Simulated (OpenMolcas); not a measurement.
# Mn⁴⁺ among point charges: CASSCF and CASPT2 levels and susceptibility, part 2 of 2

How does a field of 4 point charges split the states of Mn⁴⁺, and what χT follows?

OpenMolcas 26.06; ANO-RCC-VDZP, DKH2, active space 3 electrons in 5 orbitals (3d), orbitals: per spin and parity. Surroundings: 4 point charges of -1.5 e arranged as a square (D4h), 1.8 Å from the ion. Earlier steps stand in the parts before.

## Step 8: What came out

The summary covers parts 1 to 2.

| quantity | value |
| --- | --- |
| method | SS-CASPT2, IPEA 0.25, imaginary shift 0.1 (closed shells correlated: 3s 3p) |
| spin-free ground state | 4E, 2-fold in its orbital part |
| first state of the same spin within the active space | 4B1 at 1290 cm⁻¹ |
| lowest level | 2-fold E3/2, g = 0.77, 0.88, 0.88 |
| next level | 364.5 cm⁻¹ |
| χT at 300 K | 0.75 cm³ K/mol |
| effective moment at 300 K | 2.46 μB |

Cost by method:

```
                                              method  time of its own steps  time with the reference
                                           A. CASSCF                  8.4 s                    8.4 s
B. SS-CASPT2, IPEA 0.25, imaginary shift 0.1, +3s 3p                  2.4 s                     11 s
```

Times are of one thread on a shared host.

What this shows: The spin-free ground state (4E) comes to 99 % from free-ion F terms and keeps the highest spin of the shell. χT at 300 K is 0.75, against 1.88 cm³ K/mol for the spin alone, so spin-orbit coupling lowers it. The field of point charges can differ much from that of real complexes. This is an electrostatic model: the charges have no orbitals.

Cost: of two timed runs behind this, the shorter took 2.4 s of wall time and the longer 8.4 s, on one thread of Arm Neoverse V2. Launch command: `OMP_NUM_THREADS=1 MOLCAS_MEM=1689 MOLCAS_PROJECT=a pymolcas a.inp > a.log`. The machines were shared with other jobs, which can slow a run.
